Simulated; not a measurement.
**BrF2H3Si2: a spread of methods and bases**

Aim: run BrF2H3Si2 under a spread of inputs, and see what each costs and gives.

The runs use an electronic-structure code, Gaussian basis; the settings change from run to run.

**1. The relaxed structure**

An earlier PBE0-D4 in a triple-zeta def2 set relaxation fixed the geometry.

SMILES `F[SiH2][SiH](F)Br`, 8 atoms, charge 0, spin multiplicity 1.

Atoms are counted from 1 here; the program's logs count them from 0.

Bond lengths: F1–Si2 1.603 Å, Si2–Si3 2.350 Å, Si2–H6 1.483 Å, Si2–H7 1.485 Å, Si3–F4 1.598 Å, Si3–Br5 2.210 Å, Si3–H8 1.481 Å. Angles: F1–Si2–Si3 107.9°, F1–Si2–H6 108.9°, F1–Si2–H7 108.2°, Si3–Si2–H6 110.1°, Si3–Si2–H7 111.5°, H6–Si2–H7 110.2°, Si2–Si3–F4 108.1°, Si2–Si3–Br5 108.7°, Si2–Si3–H8 116.0°, F4–Si3–Br5 108.7°, F4–Si3–H8 107.6°, Br5–Si3–H8 107.5°.

**2. SVWN5/aug-pcseg-2**

Options: unrestricted orbitals, atoms shaken by 0.08 Å, high accuracy.

Input file in.yaml:

```yaml
crystal:
  periodic: [false, false, false]
  atoms:
    - {symbol: F, position_ang: [-0.380845, 2.036625, 0.385232]}
    - {symbol: Si, position_ang: [0.290022, 0.784074, 0.870577]}
    - {symbol: Si, position_ang: [-0.437040, -0.927016, -0.633761]}
    - {symbol: F, position_ang: [0.463635, -2.246396, -0.326045]}
    - {symbol: Br, position_ang: [0.047705, -0.244646, -2.634832]}
    - {symbol: H, position_ang: [1.723410, 1.004852, 0.709152]}
    - {symbol: H, position_ang: [0.097214, 0.469510, 2.220098]}
    - {symbol: H, position_ang: [-1.933212, -1.153323, -0.443699]}
basis:
  gaussian: {orbitals: aug-pcseg-2}
magnetization: {spin_polarized: true, initial_magnetization: 0}
hamiltonian: {xc: {name: SVWN5}}
accuracy: high
output: {forces: true}
```

The run is started by

```console
$ dft run in.yaml --threads 4 --pin off --events-out ev --progress --plain --max-ram 10444MiB
```

What it wrote, shortened:

```text
Functional definition: SVWN5
  name "SVWN5"
  cite "Dirac, Proc. Camb. Phil. Soc. 26, 376 (1930) doi:10.1017/S0305004100016108"
  cite "Slater, Phys. Rev. 81, 385 (1951) doi:10.1103/PhysRev.81.385"
  cite "Vosko, Wilk & Nusair, Can. J. Phys. 58, 1200 (1980) doi:10.1139/p80-159"
[...]
4955 factors; integrals over basis functions are off by at most 4.7e-9 eV
[...]
mean field -91099.30755751 eV, -3347.8378034098 hartree, gradient 7.1e-8 eV, S^2 0.000000; 0 other end points of the search recorded, 0 dependent functions left out
[...]
reference -91099.30756669 eV, -3347.8378037472 hartree; 42, 42 occupied and 278, 278 virtual orbitals, 4955 factors
Total energy: -91099.30756669 eV, -3347.8378037472 hartree
Atom 0 at    -0.380845     2.036625     0.385232 Å, force    -2.208483     3.696351    -1.065656 eV/Å
Atom 1 at     0.290022     0.784074     0.870577 Å, force     2.008565    -3.628856    -1.165983 eV/Å
Atom 2 at    -0.437040    -0.927016    -0.633761 Å, force     0.376957    -0.020922     1.420927 eV/Å
Atom 3 at     0.463635    -2.246396    -0.326045 Å, force    -0.739855     0.510156    -0.230532 eV/Å
Atom 4 at     0.047705    -0.244646    -2.634832 Å, force    -0.047851     0.050275    -0.454406 eV/Å
Atom 5 at     1.723410     1.004852     0.709152 Å, force     0.732068    -0.017332    -0.116741 eV/Å
Atom 6 at     0.097214     0.469510     2.220098 Å, force    -0.613030    -0.303337     1.953494 eV/Å
Atom 7 at    -1.933212    -1.153323    -0.443699 Å, force     0.491629    -0.286335    -0.341102 eV/Å
Dipole moment:    -0.141272     0.051886     0.184941 e Å
```

Run time: 11 s. Hardware: 4 threads of AMD EPYC 9R45, shared host; peak memory 3.1 GiB.

Largest force 4.436 eV/Å, dipole 1.15 D, ⟨S²⟩ 0.000.

**3. PBE-QIDH/def2-mTZVP**

Options: relativity set to scalar.

Input file in.yaml:

```yaml
crystal:
  periodic: [false, false, false]
  atoms:
    - {symbol: F, position_ang: [-0.399638, 2.158224, 0.510408]}
    - {symbol: Si, position_ang: [0.397480, 0.802133, 0.817258]}
    - {symbol: Si, position_ang: [-0.422634, -0.859310, -0.628990]}
    - {symbol: F, position_ang: [0.336609, -2.226172, -0.297281]}
    - {symbol: Br, position_ang: [0.043352, -0.278019, -2.710108]}
    - {symbol: H, position_ang: [1.842046, 1.027971, 0.568266]}
    - {symbol: H, position_ang: [0.172524, 0.442922, 2.240458]}
    - {symbol: H, position_ang: [-1.877538, -1.124848, -0.555711]}
basis:
  gaussian: {orbitals: def2-mTZVP}
hamiltonian: {xc: {name: PBE-QIDH}, pseudopotentials: {relativity: scalar}}
output: {forces: true}
```

The command is unchanged.

What it wrote, shortened:

```text
Functional definition: PBE-QIDH
  name "PBE-QIDH"
  cite "Brémond, Sancho-García, Pérez-Jiménez & Adamo, J. Chem. Phys. 141, 031101 (2014) doi:10.1063/1.4890314"
  cite "Perdew, Burke & Ernzerhof, Phys. Rev. Lett. 77, 3865 (1996) doi:10.1103/PhysRevLett.77.3865"
[...]
1086 factors; integrals over basis functions are off by at most 9.2e-4 eV
[...]
mean field -91954.36052076 eV, -3379.2604202337 hartree, gradient 3.6e-6 eV, S^2 0.000000; 0 other end points of the search recorded, 0 dependent functions left out
21 core orbitals not correlated: weight in the atoms' cores, before any rotation towards them, 1.000 or more for the frozen orbitals, at most 0.000 for the correlated occupied ones
reference -91954.36053327 eV, -3379.2604206936 hartree; 21, 21 occupied and 85, 85 virtual orbitals, 1086 factors
second order -23.73892424 eV of doubles, -0.00000000 eV of singles
[...]
Total energy: -91962.27350802 eV, -3379.5512171519 hartree
Relativity: scalar
Atom 0 at    -0.399638     2.158224     0.510408 Å, force    -0.017137     0.006763    -0.007819 eV/Å
Atom 1 at     0.397480     0.802133     0.817258 Å, force     0.134938    -0.145826     0.085914 eV/Å
Atom 2 at    -0.422634    -0.859310    -0.628990 Å, force    -0.128752     0.149744    -0.030360 eV/Å
Atom 3 at     0.336609    -2.226172    -0.297281 Å, force     0.002660     0.003307     0.011335 eV/Å
Atom 4 at     0.043352    -0.278019    -2.710108 Å, force    -0.032342    -0.051372     0.112817 eV/Å
Atom 5 at     1.842046     1.027971     0.568266 Å, force    -0.186251    -0.030165     0.022694 eV/Å
Atom 6 at     0.172524     0.442922     2.240458 Å, force     0.015315     0.034027    -0.188128 eV/Å
Atom 7 at    -1.877538    -1.124848    -0.555711 Å, force     0.211570     0.033522    -0.006454 eV/Å
Dipole moment:    -0.026164    -0.032201     0.283296 e Å
```

Wall time 2 s (4 threads of AMD EPYC 9R45, shared host).

Largest force 0.216 eV/Å, dipole 1.38 D.

**4. wB97/6-31G**

Options: coordinates scaled by 0.96, density fitting with def2-universal-jkfit.

Input file in.yaml:

```yaml
crystal:
  periodic: [false, false, false]
  atoms:
    - {symbol: F, position_ang: [-0.383652, 2.071895, 0.489992]}
    - {symbol: Si, position_ang: [0.381580, 0.770047, 0.784568]}
    - {symbol: Si, position_ang: [-0.405729, -0.824937, -0.603830]}
    - {symbol: F, position_ang: [0.323144, -2.137125, -0.285390]}
    - {symbol: Br, position_ang: [0.041618, -0.266899, -2.601704]}
    - {symbol: H, position_ang: [1.768364, 0.986853, 0.545536]}
    - {symbol: H, position_ang: [0.165623, 0.425205, 2.150840]}
    - {symbol: H, position_ang: [-1.802436, -1.079854, -0.533483]}
basis:
  gaussian: {orbitals: 6-31G, fitting: {mean_field: def2-universal-jkfit}}
hamiltonian: {xc: {name: wB97}}
output: {forces: true}
```

Launched as before.

What it wrote, shortened:

```text
Functional definition: wB97
  name "wB97"
  cite "Chai & Head-Gordon, J. Chem. Phys. 128, 084106 (2008) doi:10.1063/1.2834918"
  cite "Becke, J. Chem. Phys. 107, 8554 (1997) doi:10.1063/1.475007"
[...]
  # The coefficients of nought are those of the uniform gas.
[...]
      + integral(e_c_pw_opposite_spin*poly(b97_u_opposite, 1, cos1, cos2, cos3, cos4))
730 factors; integrals over basis functions are off by at most 6.4e-2 eV
730 factors; integrals over basis functions are off by at most 6.7e-7 eV
[...]
mean field -91274.24970566 eV, -3354.2668087744 hartree, gradient 6.9e-5 eV, S^2 0.000000; 0 other end points of the search recorded, 0 dependent functions left out
[...]
reference -91274.24969490 eV, -3354.2668083791 hartree; 42, 42 occupied and 37, 37 virtual orbitals, 730 factors
Total energy: -91274.24969490 eV, -3354.2668083791 hartree
Atom 0 at    -0.383652     2.071895     0.489992 Å, force    -3.687905     6.167696    -1.471857 eV/Å
Atom 1 at     0.381580     0.770047     0.784568 Å, force     2.657735    -4.974441     1.097690 eV/Å
Atom 2 at    -0.405729    -0.824937    -0.603830 Å, force    -2.975688     4.850642     0.685823 eV/Å
Atom 3 at     0.323144    -2.137125    -0.285390 Å, force     3.548238    -6.365398     1.645908 eV/Å
Atom 4 at     0.041618    -0.266899    -2.601704 Å, force     0.668838     0.899138    -3.283726 eV/Å
Atom 5 at     1.768364     0.986853     0.545536 Å, force     1.564972     0.123474    -0.292793 eV/Å
Atom 6 at     0.165623     0.425205     2.150840 Å, force    -0.197277    -0.490707     1.488422 eV/Å
Atom 7 at    -1.802436    -1.079854    -0.533483 Å, force    -1.578914    -0.210404     0.130534 eV/Å
Dipole moment:    -0.051221    -0.050258     0.390861 e Å
```

It took 0.75 s on 4 threads of AMD EPYC 9R45, shared host.

Largest force 7.471 eV/Å, dipole 1.91 D.

**5. B3LYP/def2-SVP**

Options: density fitting with def2-universal-jkfit, D4 dispersion.

Input file in.yaml:

```yaml
crystal:
  periodic: [false, false, false]
  atoms:
    - {symbol: F, position_ang: [-0.399638, 2.158224, 0.510408]}
    - {symbol: Si, position_ang: [0.397480, 0.802133, 0.817258]}
    - {symbol: Si, position_ang: [-0.422634, -0.859310, -0.628990]}
    - {symbol: F, position_ang: [0.336609, -2.226172, -0.297281]}
    - {symbol: Br, position_ang: [0.043352, -0.278019, -2.710108]}
    - {symbol: H, position_ang: [1.842046, 1.027971, 0.568266]}
    - {symbol: H, position_ang: [0.172524, 0.442922, 2.240458]}
    - {symbol: H, position_ang: [-1.877538, -1.124848, -0.555711]}
basis:
  gaussian: {orbitals: def2-SVP, fitting: {mean_field: def2-universal-jkfit}}
hamiltonian: {xc: {name: B3LYP}, dispersion: d4}
output: {forces: true}
```

The command is unchanged.

What it wrote, shortened:

```text
Functional definition: B3LYP
  name "B3LYP"
  cite "Stephens, Devlin, Chabalowski & Frisch, J. Phys. Chem. 98, 11623 (1994) doi:10.1021/j100096a001"
  cite "Becke, Phys. Rev. A 38, 3098 (1988) doi:10.1103/PhysRevA.38.3098"
  cite "Lee, Yang & Parr, Phys. Rev. B 37, 785 (1988) doi:10.1103/PhysRevB.37.785"
  cite "Vosko, Wilk & Nusair, Can. J. Phys. 58, 1200 (1980) doi:10.1139/p80-159"
[...]
730 factors; integrals over basis functions are off by at most 3.4e-1 eV
[...]
mean field -91272.17634230 eV, -3354.1906140765 hartree, gradient 3.9e-5 eV, S^2 0.000000; 0 other end points of the search recorded, 0 dependent functions left out
[...]
reference -91272.17660049 eV, -3354.1906235649 hartree; 42, 42 occupied and 69, 69 virtual orbitals, 730 factors
Total energy: -91272.52691410 eV, -3354.2034973524 hartree
Atom 0 at    -0.399638     2.158224     0.510408 Å, force    -0.550392     0.883767    -0.235728 eV/Å
Atom 1 at     0.397480     0.802133     0.817258 Å, force     0.471046    -0.815240     0.191127 eV/Å
Atom 2 at    -0.422634    -0.859310    -0.628990 Å, force    -0.549388     0.819320     0.027957 eV/Å
Atom 3 at     0.336609    -2.226172    -0.297281 Å, force     0.553515    -0.947325     0.263151 eV/Å
Atom 4 at     0.043352    -0.278019    -2.710108 Å, force     0.088585     0.120475    -0.351430 eV/Å
Atom 5 at     1.842046     1.027971     0.568266 Å, force     0.102302    -0.015367    -0.024040 eV/Å
Atom 6 at     0.172524     0.442922     2.240458 Å, force    -0.008730    -0.045564     0.096430 eV/Å
Atom 7 at    -1.877538    -1.124848    -0.555711 Å, force    -0.106937    -0.000068     0.032532 eV/Å
Dipole moment:    -0.020493    -0.028374     0.221098 e Å
```

Wall time 0.45 s (4 threads of AMD EPYC 9R45, shared host).

Largest force 1.128 eV/Å, dipole 1.08 D.

**6. PBE0/def2-TZVPP**

This run has charge -1, multiplicity 2, coordinates scaled by 0.96, a point charge of 1.00 e beside it, relativity set to scalar, high accuracy.

Input file in.yaml:

```yaml
crystal:
  periodic: [false, false, false]
  atoms:
    - {symbol: F, position_ang: [-0.383652, 2.071895, 0.489992]}
    - {symbol: Si, position_ang: [0.381580, 0.770047, 0.784568]}
    - {symbol: Si, position_ang: [-0.405729, -0.824937, -0.603830]}
    - {symbol: F, position_ang: [0.323144, -2.137125, -0.285390]}
    - {symbol: Br, position_ang: [0.041618, -0.266899, -2.601704]}
    - {symbol: H, position_ang: [1.768364, 0.986853, 0.545536]}
    - {symbol: H, position_ang: [0.165623, 0.425205, 2.150840]}
    - {symbol: H, position_ang: [-1.802436, -1.079854, -0.533483]}
basis:
  gaussian: {orbitals: def2-TZVPP, point_charges: [{charge: 1.00, position_ang: [6.404, 0.799, -0.491]}]}
total_charge: -1
magnetization: {spin_polarized: true, initial_magnetization: 1}
hamiltonian: {xc: {name: PBE0}, pseudopotentials: {relativity: scalar}}
accuracy: high
```

Same command.

What it wrote, shortened:

```text
Functional definition: PBE0
  name "PBE0"
  cite "Adamo & Barone, J. Chem. Phys. 110, 6158 (1999) doi:10.1063/1.478522"
  cite "Perdew, Burke & Ernzerhof, Phys. Rev. Lett. 77, 3865 (1996) doi:10.1103/PhysRevLett.77.3865"
  parent pbe
[...]
3866 factors; integrals over basis functions are off by at most 4.5e-8 eV
[...]
mean field -91980.34869402 eV, -3380.2154679855 hartree, gradient 5.8e-8 eV, S^2 0.753143; 2 other end points of the search recorded, 0 dependent functions left out
reference -91980.34869714 eV, -3380.2154681002 hartree; 43, 42 occupied and 193, 194 virtual orbitals, 3866 factors
Total energy: -91980.34869714 eV, -3380.2154681002 hartree
Relativity: scalar
```

It took 9 s on 4 threads of AMD EPYC 9R45, shared host; peak memory 2 GiB.

⟨S²⟩ 0.753.

(Continued in part 2 of 2.)
